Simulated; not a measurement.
# CHGaGe (triplet): relaxing a cheap start

Where does this start of CHGaGe (triplet) end when it is relaxed?

Program: an electronic-structure code, Gaussian basis. Level of theory: UKS PBE0/def2-TZVP. These are calculated values, not measurements.

**1. The system as given**

4 atoms, charge 0, spin multiplicity 3.

Atoms are counted from 1 here; the program's logs count them from 0.

Bond lengths: C1–Ga2 1.949 Å, Ga2–Ge3 2.536 Å, Ge3–H4 1.626 Å. Angles: C1–Ga2–Ge3 137.0°, Ga2–Ge3–H4 81.5°.

The start was built by rule and, where that kept it together, relaxed with GFN2-xTB. Sticks and bond lists go by distance. No spin-orbit coupling is included. 

**2. The run**

Contents of in.yaml:

```yaml
crystal:
  periodic: [false, false, false]
  atoms:
    - {symbol: C, position_ang: [-2.739985, 0.557760, -0.106695]}
    - {symbol: Ga, position_ang: [-0.978916, -0.024594, 0.490665]}
    - {symbol: Ge, position_ang: [1.373235, -0.088330, -0.455415]}
    - {symbol: H, position_ang: [1.399223, 1.420644, 0.151004]}
basis:
  gaussian: {orbitals: def2-TZVP}
magnetization: {spin_polarized: true, initial_magnetization: 2}
hamiltonian: {xc: pbe0}
relax: {f_tol: 0.004, max_steps: 80}
```

Launch:

```
$ dft run in.yaml --threads 1 --pin off --events-out ev --progress --plain --max-ram 2176MiB
```

The log of the run, cut to the lines that bear on the results:

```text
Functional definition: PBE0
  name "PBE0"
  cite "Adamo & Barone, J. Chem. Phys. 110, 6158 (1999) doi:10.1063/1.478522"
  cite "Perdew, Burke & Ernzerhof, Phys. Rev. Lett. 77, 3865 (1996) doi:10.1103/PhysRevLett.77.3865"
  parent pbe
[...]
1038 factors; their error is unknown
[...]
mean field -109928.23365034 eV, -4039.7880746170 hartree, gradient 1.3e-5 eV, S^2 2.771534; 7 other end points of the search recorded, 0 dependent functions left out
[...]
reference -109928.23367621 eV, -4039.7880755678 hartree; 36, 34 occupied and 97, 99 virtual orbitals, 1038 factors
relax step   1: F+E_penalty+E_count = -109928.23365034 eV  Δ(F+E_penalty+E_count) = +0.000e0 eV  max|allowed force component| = 4.406e-1 eV/Å  Δτ_max = 0.0000 Å  (359 SCF iters, accepted)
[...]
relax step   3: F+E_penalty+E_count = -109928.33953057 eV  Δ(F+E_penalty+E_count) = -5.131e-2 eV  max|allowed force component| = 3.385e-1 eV/Å  Δτ_max = 0.1941 Å  (49 SCF iters, accepted)
[...]
relax step   5: F+E_penalty+E_count = -109928.36346994 eV  Δ(F+E_penalty+E_count) = +4.211e-3 eV  max|allowed force component| = 8.796e-1 eV/Å  Δτ_max = 0.0882 Å  (54 SCF iters, rejected (line search))
[...]
relax step   7: F+E_penalty+E_count = -109928.38462333 eV  Δ(F+E_penalty+E_count) = -2.410e-3 eV  max|allowed force component| = 3.714e-2 eV/Å  Δτ_max = 0.0616 Å  (44 SCF iters, accepted)
[...]
relax step   9: F+E_penalty+E_count = -109928.38509548 eV  Δ(F+E_penalty+E_count) = -4.721e-4 eV  max|allowed force component| = 9.814e-3 eV/Å  Δτ_max = 0.0164 Å  (47 SCF iters, accepted)
[...]
relax step  10: F+E_penalty+E_count = -109928.38513627 eV  Δ(F+E_penalty+E_count) = -4.079e-5 eV  max|allowed force component| = 3.624e-3 eV/Å  Δτ_max = 0.0048 Å  (48 SCF iters, accepted)
[...]
relax step  11: F+E_penalty+E_count = -109928.38515246 eV  Δ(F+E_penalty+E_count) = -1.618e-5 eV  max|allowed force component| = 2.762e-3 eV/Å  Δτ_max = 0.0056 Å  (47 SCF iters, accepted)
1038 factors; their error is unknown
[...]
mean field -109928.38515246 eV, -4039.7936422171 hartree, gradient 1.6e-5 eV, S^2 2.836025; 7 other end points of the search recorded, 0 dependent functions left out
[...]
reference -109928.38517812 eV, -4039.7936431604 hartree; 36, 34 occupied and 97, 99 virtual orbitals, 1038 factors
Total energy: -109928.38517812 eV, -4039.7936431604 hartree
Atom 0 at    -2.799372     0.485368     0.175790 Å, force     0.002762     0.000105    -0.000934 eV/Å
Atom 1 at    -0.917804     0.163912    -0.023061 Å, force    -0.001014    -0.000009     0.001495 eV/Å
Atom 2 at     1.436020    -0.168873    -0.245753 Å, force    -0.000368    -0.002578    -0.001329 eV/Å
Atom 3 at     1.334713     1.385073     0.172583 Å, force    -0.001380     0.002482     0.000769 eV/Å
Dipole moment:     0.126521    -0.064679    -0.025331 e Å
```

Wall time 4 min (1 thread of Arm Neoverse V2, shared host); peak memory 0.67 GiB.

The steps of the relaxation: (the energy doesn't fall at every step)

```csv
step,energy from step 1 (eV),largest force component (eV/Å)
1,0.0000,0.4406
2,-0.0546,0.2751
3,-0.1059,0.3385
4,-0.1340,0.5314
5,-0.1298,0.8796
6,-0.1486,0.0427
7,-0.1510,0.0371
8,-0.1505,0.0728
9,-0.1514,0.0098
10,-0.1515,0.0036
11,-0.1515,0.0028
```


Bond lengths before and after, largest changes first:

```csv
bond,before (Å),after (Å),change (Å)
Ga2–Ge3,2.536,2.388,-0.148
C1–Ga2,1.949,1.919,-0.030
Ge3–H4,1.626,1.612,-0.014
```

Mulliken charges at the end point, from the report:

| atom | value (e) |
| --- | --- |
| C1 | -0.19 |
| Ga2 | 0.30 |
| Ge3 | -0.12 |
| H4 | 0.01 |

At the end: Bond lengths: C1–Ga2 1.919 Å, Ga2–Ge3 2.388 Å, Ge3–H4 1.612 Å. Angles: C1–Ga2–Ge3 178.3°, Ga2–Ge3–H4 77.3°.

**3. What came out**

| quantity | value |
| --- | --- |
| steps | 11 |
| energy gained | 0.152 eV |
| shift from the start (rms) | 0.335 Å |
| total energy | -109928.3852 eV |
| dipole moment | 0.69 D |
| ⟨S²⟩ | 2.836 |

What this shows: The bonds of the start are those of the end. Ga2–Ge3 went from 2.536 to 2.388 Å. The determinant is spin-contaminated (excess 0.84). No vibrations were run, so this is a stationary point, not a proven minimum, and this spin need not be the ground state's.
